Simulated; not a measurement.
# BaP10: a trial structure relaxed, part 3 of 3

Where does BaP10 go from the start given, structure listed in a database for this formula (Cmc2_1, No. 36)?

DFT PBE, scalar-relativistic, plane waves, PAW.

## (4) Full relaxation

input.yaml reads:

```yaml
crystal:
  lattice:
    - [3.2498180997, -6.4714719153, 0.0]
    - [3.2498180997, 6.4714719153, 0.0]
    - [0.0, 0.0, 12.1389019764]
  atoms:
    - { symbol: Ba, position: [0.812618317, 0.187381683, 0.9927873792] }
    - { symbol: Ba, position: [0.187381683, 0.812618317, 0.4927873792] }
    - { symbol: P, position: [0.6117388285, 0.3882611715, 0.3943106466] }
    - { symbol: P, position: [0.3882611715, 0.6117388285, 0.8943106466] }
    - { symbol: P, position: [0.9347207883, 0.0652792117, 0.4424420809] }
    - { symbol: P, position: [0.0652792117, 0.9347207883, 0.9424420809] }
    - { symbol: P, position: [0.5924984337, 0.4075015663, 0.2163163671] }
    - { symbol: P, position: [0.4075015663, 0.5924984337, 0.7163163671] }
    - { symbol: P, position: [0.1872571531, 0.8127428469, 0.070403492] }
    - { symbol: P, position: [0.8127428469, 0.1872571531, 0.570403492] }
    - { symbol: P, position: [0.0913703697, 0.9086296303, 0.2204973885] }
    - { symbol: P, position: [0.9086296303, 0.0913703697, 0.7204973885] }
    - { symbol: P, position: [0.4489266268, 0.5510733732, 0.4358230501] }
    - { symbol: P, position: [0.5510733732, 0.4489266268, 0.9358230501] }
    - { symbol: P, position: [0.1309238635, 0.3790086193, 0.3353165066] }
    - { symbol: P, position: [0.8690761365, 0.6209913807, 0.8353165066] }
    - { symbol: P, position: [0.6209913807, 0.8690761365, 0.3353165066] }
    - { symbol: P, position: [0.3790086193, 0.1309238635, 0.8353165066] }
    - { symbol: P, position: [0.2272858074, 0.2719966848, 0.1836932862] }
    - { symbol: P, position: [0.7727141926, 0.7280033152, 0.6836932862] }
    - { symbol: P, position: [0.7280033152, 0.7727141926, 0.1836932862] }
    - { symbol: P, position: [0.2719966848, 0.2272858074, 0.6836932862] }
basis:
  ecutwfc: 420
kpoints:
  mp_grid: { grid: [6, 6, 4] }
hamiltonian:
  xc: pbe
scf:
  occupations: { method: gaussian, width: 0.02 }
output:
  forces: true
  stress: true
  eigenvalues: true
relax:
  adjacent_minimum: "off"
  f_tol: 0.01
  max_steps: 80
  cell: { stress_tol: 0.05 }
```

Launch:

```
dft run input.yaml --threads 4 --pin off --max-ram 10240MiB --backend cpu --events-out ev --progress --plain --runs-dir out
```

Output:

```text
Warning: RAYON_NUM_THREADS=4 ignored (pool sized by the plan → 4); use --threads N
Engine: dft, x86_64-unknown-linux-gnu
Pseudopotentials: kind: paw
Pseudopotential: Ba, paw, valence charge 10, recommended cutoff 420 eV (normal), Ba.paw
Pseudopotential: P, paw, valence charge 5, recommended cutoff 420 eV (normal), P.paw
Functional definition: PBE
  parameter kappa = 0.804
  parameter beta = 0.06672455060314922
  exchange = pbe_x(kappa = kappa, mu = beta*pi^2/3)
  correlation = pbe_c(beta = beta)
Crystal: 22 atoms, lattice volume = 510.589 Å³
Basis set: ecut = 420 eV, 9963 PW (Γ), exchange–correlation on 100×100×180 points (8 copies of the dense FFT grid, shifted against one another)
Bands: 82, of which v1, the nominal top of the filled ones, is band 60 counted from 1 (59 counted from 0)
Symmetry: 4 space group operations
Space group: Cmc21 (ITA 36), of the structure as read, at distance tolerance 8.0e-5 Å
k-points: 39 of 144 (time reversal used)
Non-local potential: Ba, projectors of the file, l = 0: 3, l = 1: 2, l = 2: 2, l = 3: 2
Non-local potential: P, projectors of the file, l = 0: 2, l = 1: 2, l = 2: 2
PAW form: soft (Blöchl's): semilocal exchange-correlation on the pseudo side does not see the compensation charge
PAW one-centre angular grid: Ba, 194 points (default); XC on 64 Gauss nodes
PAW one-centre angular grid: P, 110 points (default); XC on 64 Gauss nodes
Initial density: superposition of atomic densities (neutral atoms: chi_scale 0, normalization atom), corrected by the library's trained network
Initial wavefunctions: pseudopotential atomic-orbital guess
Functional: x = pbe(κ = 0.804, μ = 0.2195149727645171), c = pbe(β = 0.06672455060314922)
SCF iter   1: F=—  HF=-27019.147524 eV  |F-HF|=—  |Δ(HF+E_count)|=         —  Δρ=2.87e-3  dr2=6.57e-2  ethr=1.77e-3  ⟨swp⟩=10.1  Hψ=19844  notcnv=0  defer=186
preconditioner: auto → Resta (q_TF=auto, 2.143 Å⁻¹)  ε∞=4.6  [insulator: Δε(μ)=1.277 eV  Ē_g=9.302 eV  σ=0.020 eV  W_gap=1.00  n_scr=82 (ndim 8)  ℏωp=17.7 eV  f_vac=0.000  D(μ)=0.00/eV (n_scr^D=0)  ε∞_Penn≈4.6]
SCF iter   2: F=—  HF=-27019.133937 eV  |F-HF|=—  |Δ(HF+E_count)|=   1.36e-2  Δρ=1.47e-3  dr2=1.42e-2  ethr=5.47e-5  ⟨swp⟩=2.9  Hψ=5492  notcnv=0  defer=617
SCF iter   3: F=—  HF=-27019.133411 eV  |F-HF|=—  |Δ(HF+E_count)|=   5.25e-4  Δρ=3.43e-4  dr2=8.72e-4  ethr=1.18e-5  ⟨swp⟩=2.2  Hψ=4599  notcnv=0  defer=617
SCF iter   4: F=—  HF=-27019.133599 eV  |F-HF|=—  |Δ(HF+E_count)|=   1.88e-4  Δρ=1.18e-4  dr2=1.16e-4  ethr=7.27e-7  ⟨swp⟩=3.1  Hψ=6075  notcnv=0  defer=617
SCF iter   5: F=—  HF=-27019.133662 eV  |F-HF|=—  |Δ(HF+E_count)|=   6.28e-5  Δρ=3.28e-5  dr2=1.04e-5  ethr=9.70e-8  ⟨swp⟩=2.1  Hψ=3964  notcnv=0  defer=617
SCF iter   6: F=—  HF=-27019.133588 eV  |F-HF|=—  |Δ(HF+E_count)|=   7.37e-5  Δρ=1.31e-5  dr2=1.85e-6  ethr=8.68e-9  ⟨swp⟩=2.2  Hψ=4546  notcnv=0  defer=617
SCF iter   7: F=—  HF=-27019.133589 eV  |F-HF|=—  |Δ(HF+E_count)|=   9.04e-7  Δρ=3.78e-6  dr2=1.57e-7  ethr=1.54e-9  ⟨swp⟩=3.5  Hψ=6126  notcnv=0  defer=617
SCF iter   8: F=-27019.133589 eV  HF=-27019.133589 eV  |F-HF|=7.72e-9  |Δ(HF+E_count)|=   9.39e-8  Δρ=1.09e-6  dr2=1.08e-8  ethr=8.33e-11  ⟨swp⟩=16.4  Hψ=20130  notcnv=0
SCF 1 converged in 8 iterations: F = -27019.133589 eV  dr2 = 1.08e-8
relax step   1: F+E_penalty+E_count = -27019.13358909 eV  Δ(F+E_penalty+E_count) = +0.000e0 eV  max|allowed force component| = 2.278e-2 eV/Å  Δτ_max = 0.0000 Å  P = -0.028 GPa  Ω = 510.589 Å³  (8 SCF iters, dr2 threshold 1.00e-7 eV, accepted)
[... from here on, the SCF cycles and remarks between the steps are left out ...]
relax step   2: F+E_penalty+E_count = -27019.13407414 eV  Δ(F+E_penalty+E_count) = -4.851e-4 eV  max|allowed force component| = 1.245e-2 eV/Å  Δτ_max = 0.0055 Å  P = -0.003 GPa  Ω = 510.264 Å³  energy of the carried Pulay correction = +3.214e-5 eV  (6 SCF iters, dr2 threshold 3.24e-8 eV, accepted)
relax step   3: F+E_penalty+E_count = -27019.13481497 eV  Δ(F+E_penalty+E_count) = -7.408e-4 eV  max|allowed force component| = 1.035e-2 eV/Å  Δτ_max = 0.0161 Å  P = +0.032 GPa  Ω = 509.986 Å³  energy of the carried Pulay correction = +5.956e-5 eV  (7 SCF iters, dr2 threshold 9.68e-9 eV, accepted)
relax step   4: F+E_penalty+E_count = -27019.13491743 eV  Δ(F+E_penalty+E_count) = -1.025e-4 eV  max|allowed force component| = 1.748e-2 eV/Å  Δτ_max = 0.0131 Å  P = +0.032 GPa  Ω = 510.065 Å³  energy of the carried Pulay correction = +5.174e-5 eV  (7 SCF iters, dr2 threshold 7.58e-9 eV, accepted)
relax step   5: F+E_penalty+E_count = -27019.13504297 eV  Δ(F+E_penalty+E_count) = -1.255e-4 eV  max|allowed force component| = 1.083e-2 eV/Å  Δτ_max = 0.0044 Å  P = +0.020 GPa  Ω = 510.266 Å³  energy of the carried Pulay correction = +3.192e-5 eV  (5 SCF iters, dr2 threshold 1.91e-8 eV, accepted)
relax step   6: F+E_penalty+E_count = -27019.13506116 eV  Δ(F+E_penalty+E_count) = -1.819e-5 eV  max|allowed force component| = 6.438e-3 eV/Å  Δτ_max = 0.0021 Å  P = +0.005 GPa  Ω = 510.498 Å³  energy of the carried Pulay correction = +8.998e-6 eV  (5 SCF iters, dr2 threshold 7.33e-9 eV, accepted)
relax step   7: F+E_penalty+E_count = -27019.13505430 eV  Δ(F+E_penalty+E_count) = +6.854e-6 eV  max|allowed force component| = 6.440e-3 eV/Å  Δτ_max = 0.0000 Å  P = +0.005 GPa  Ω = 510.498 Å³  stress off target by 6.92e-3 GPa  SCF on the basis re-selected at this cell (its energy is not comparable with the rows above)  (4 SCF iters)
basis re-selected at this cell: Δ(F+E_penalty+E_count) = +6.854e-6 eV, ΔP = -0.000 GPa vs the last step (what re-selecting the basis moved, of the pressure what is left beyond the Pulay correction that the steps carried, after the strain that the cell walked since its last selection, with what the two solves' SCF thresholds leave and, on support functions, any second-order correction that the steps lacked; it is no measure of the basis error at this ecutwfc). This SCF's stress stands 6.92e-3 GPa from its target on what of the cell is left free (relax.cell.stress_tol is 5.00e-2 GPa) and its largest allowed force component is 6.44e-3 eV/Å (relax.f_tol is 1.00e-2 eV/Å): within both
SCF converged after 4 iterations
Free energy (F): -27019.135054 eV
Harris-Foulkes:  -27019.135054 eV  (|F-HF|=1.20e-10)
Internal energy: -27019.135054 eV  (E = F + TS)
E sigma→0 (E₀):  -27019.135054 eV
Fermi energy:    6.651585 eV
--- Per-component energies (eV) ---
  E_band       = -120.146898
  E_kinetic    = 1734.733216
  E_local      = -2411.834526  (includes V_loc(G=0)·N_el)
  E_nonlocal   = 790.846697
  E_hartree    = 734.769756
  E_xc         = -1562.534378
  E_vxc        = -1481.710966  (∫ρ·V_xc dr)
  E_paw        = -21837.845058  (= ΣΔE_a)
  E_vpaw       = -221.721134  (= ΣTr[D̂ρ^β])
  E_aug_tail   = 0.000059  (compensation charges beyond the density's cutoff)
  E_ewald      = -4467.270820
  E_smearing   = -0.000000  (= −TS)
  E_closure    = 0.000000  (closes the sum)
  Σ components = -27019.135054   (vs F -27019.135054, Δ=0.00e0)
--- Forces (eV/Å), atoms counted from 1 ---
  atom   1  Ba    -0.00000000     0.00101699    -0.00042493
  atom   2  Ba     0.00000000    -0.00101699    -0.00042493
  atom   3  P      0.00000000     0.00036991     0.00013807
  atom   4  P     -0.00000000    -0.00036991     0.00013807
  atom   5  P      0.00000000    -0.00114382    -0.00027647
  atom   6  P     -0.00000000     0.00114382    -0.00027647
  atom   7  P      0.00000000    -0.00223242    -0.00213409
  atom   8  P     -0.00000000     0.00223242    -0.00213409
  atom   9  P      0.00000000     0.00235747     0.00403224
  atom  10  P     -0.00000000    -0.00235747     0.00403224
  atom  11  P      0.00000000    -0.00644023     0.00032899
  atom  12  P     -0.00000000     0.00644023     0.00032899
  atom  13  P      0.00000000    -0.00156605     0.00151473
  atom  14  P     -0.00000000     0.00156605     0.00151473
  atom  15  P     -0.00168225     0.00054184    -0.00264131
  atom  16  P      0.00168225    -0.00054184    -0.00264131
  atom  17  P      0.00168225     0.00054184    -0.00264131
  atom  18  P     -0.00168225    -0.00054184    -0.00264131
  atom  19  P      0.00301246     0.00239530     0.00105242
  atom  20  P     -0.00301246    -0.00239530     0.00105242
  atom  21  P     -0.00301246     0.00239530     0.00105242
  atom  22  P      0.00301246    -0.00239530     0.00105242
  max |Σ_I F_I| component: 1.51e-6 eV/Å
--- Stress (GPa, compression-positive) ---
        0.000647       0.000000      -0.000000
        0.000000       0.006310      -0.000000
       -0.000000      -0.000000       0.006923
  P = ⅓ Tr σ = 0.0046 GPa (0.046 kbar)
--- Band table (eV; the first three rows and the last of 39) ---
  k-point 0: bands = ["-21.4355", "-21.4354", "-8.5780", "-8.3603", "-7.3312", "-6.9230", "-6.7418", "-6.6510", "-6.6109", "-6.6061", "-6.5957", "-6.4576", "-6.1676", "-5.6846", "-5.6773", "-5.6009", "-5.1402", "-4.7167", "-4.0749", "-3.7454", "-3.3819", "-3.1514", "-2.5357", "-2.4689", "-1.5918", "-1.4945", "-1.1800", "-0.3559", "0.5435", "0.8349", "1.1400", "1.1661", "1.2885", "1.4284", "2.3032", "2.5150", "2.7943", "2.8406", "2.9457", "2.9957", "3.2046", "3.3035", "3.3284", "3.5446", "3.7364", "3.7710", "3.8431", "4.0130", "4.2995", "4.3323", "4.6522", "4.6659", "4.7033", "5.1819", "5.4593", "5.4877", "5.6190", "5.7619", "5.8657", "6.0103", "7.7409", "7.7944", "7.8301", "8.0081", "8.2532", "8.2606", "8.3855", "8.4573", "8.6032", "8.6670", "8.7338", "8.9293", "8.9823", "9.0491", "9.3287", "9.3584", "9.6582", "9.6946", "9.7122", "9.7899", "9.7904", "9.7925"]
[... 3 lines left out ...]
--- Relaxed structure (6 steps of the walk, 6 accepted, 1 SCFs on fresh bases) ---
  F+E_penalty+E_count = -27019.13505430 eV   max|allowed force component| = 6.440e-3 eV/Å   (the final SCF, on the basis selected at the relaxed cell)
  cell:  # Å, volume = 510.4980 Å³
    - [3.2488315910727117, -6.4639989702825265, 5.29196264361421e-19]
    - [3.2488315910727117, 6.4639989702825265, 5.291962643614177e-19]
    - [1.9766834272826928e-18, -3.126119027300509e-33, 12.154456426155296]
  atoms:
    - { symbol: Ba, position: [0.8117512079847425, 0.18824879201525746, 0.9922962203215615] }
    - { symbol: Ba, position: [0.18824879201525746, 0.8117512079847425, 0.4922962203215616] }
    - { symbol: P, position: [0.613815521103784, 0.3861844788962162, 0.3923930656273109] }
    - { symbol: P, position: [0.3861844788962162, 0.613815521103784, 0.8923930656273112] }
    - { symbol: P, position: [0.935235946062843, 0.06476405393715706, 0.4429150512585085] }
    - { symbol: P, position: [0.06476405393715706, 0.935235946062843, 0.9429150512585086] }
    - { symbol: P, position: [0.5923250671411592, 0.4076749328588408, 0.21489785666646607] }
    - { symbol: P, position: [0.4076749328588408, 0.5923250671411592, 0.714897856666466] }
    - { symbol: P, position: [0.18700736761147163, 0.8129926323885284, 0.07045223706706794] }
    - { symbol: P, position: [0.8129926323885284, 0.18700736761147163, 0.5704522370670678] }
    - { symbol: P, position: [0.0911386202640258, 0.9088613797359741, 0.22056710801100965] }
    - { symbol: P, position: [0.9088613797359741, 0.0911386202640258, 0.7205671080110095] }
    - { symbol: P, position: [0.4514748729810498, 0.5485251270189504, 0.436197916451783] }
    - { symbol: P, position: [0.5485251270189504, 0.4514748729810498, 0.936197916451783] }
    - { symbol: P, position: [0.13266171815714048, 0.37920803083379717, 0.336470036045654] }
    - { symbol: P, position: [0.8673382818428597, 0.6207919691662029, 0.8364700360456537] }
    - { symbol: P, position: [0.6207919691662029, 0.8673382818428597, 0.336470036045654] }
    - { symbol: P, position: [0.37920803083379717, 0.13266171815714048, 0.8364700360456537] }
    - { symbol: P, position: [0.22628723907929388, 0.27213737801724425, 0.18397023125249232] }
    - { symbol: P, position: [0.7737127609207061, 0.7278626219827556, 0.6839702312524923] }
    - { symbol: P, position: [0.7278626219827556, 0.7737127609207061, 0.18397023125249232] }
    - { symbol: P, position: [0.27213737801724425, 0.22628723907929388, 0.6839702312524923] }
```

Run time: 7.6 min. Hardware: 4 threads of Intel Xeon Platinum 8259CL at 2.50GHz (Skylake/Cascade Lake), shared host; peak memory 2.2 GiB.

The steps of the relaxation:

```csv
step,E - E(step 1) (eV/cell),largest force component (eV/Å),pressure (GPa),volume (Å³)
1,0.0000,0.0228,-0.03,510.59
2,-0.0005,0.0124,0.00,510.26
3,-0.0012,0.0103,0.03,509.99
4,-0.0013,0.0175,0.03,510.07
5,-0.0015,0.0108,0.02,510.27
6,-0.0015,0.0064,0.00,510.50
7,-0.0015,0.0064,0.00,510.50
```

Step 1 is the start. Step 7 repeats the geometry before it on a plane-wave basis chosen anew for that cell, so its energy need not be comparable with the rows above.

|  | before | after | change |
| --- | --- | --- | --- |
| a (Å) | 7.242 | 7.235 | -0.1 % |
| b (Å) | 7.242 | 7.235 | -0.1 % |
| c (Å) | 12.139 | 12.154 | +0.1 % |
| γ (°) | 126.67 | 126.63 | 0.0 % |
| volume (Å³/atom) | 23.21 | 23.20 | 0.0 % |
| shortest distance (Å) | 2.167 | 2.165 | -0.1 % |
| space group (0.01 Å) | Cmc2_1 | Cmc2_1 | same |

Forces and stress were held to the start's 4 operations: a distortion of lower symmetry was not tested.

## (5) Results

This closing draws on all 3 parts. Changes of volume or cell count from the first structure of part 1.

Formation energies count from the elements, computed with the same settings in runs not shown here.

```
                          quantity                                                                        value
               cell (conventional)  a = 6.498 Å, b = 12.928 Å, c = 12.154 Å, α = 90.00°, β = 90.00°, γ = 90.00°
                       space group                                                              Cmc2_1 (No. 36)
                            volume                                                                23.20 Å³/atom
                   gap on the mesh                                                                      1.28 eV
formation energy from the elements                                                               -0.299 eV/atom
```

In words: The space group stayed Cmc2_1, and from the first guess the volume went from 23.05 to 23.20 Å³/atom. With -0.30 eV/atom it lies under the elements, which doesn't yet make it stable against other compounds of them.

These are semilocal Kohn-Sham gaps, which aren't the measured quantity. Such gaps usually fall short of the measured ones.
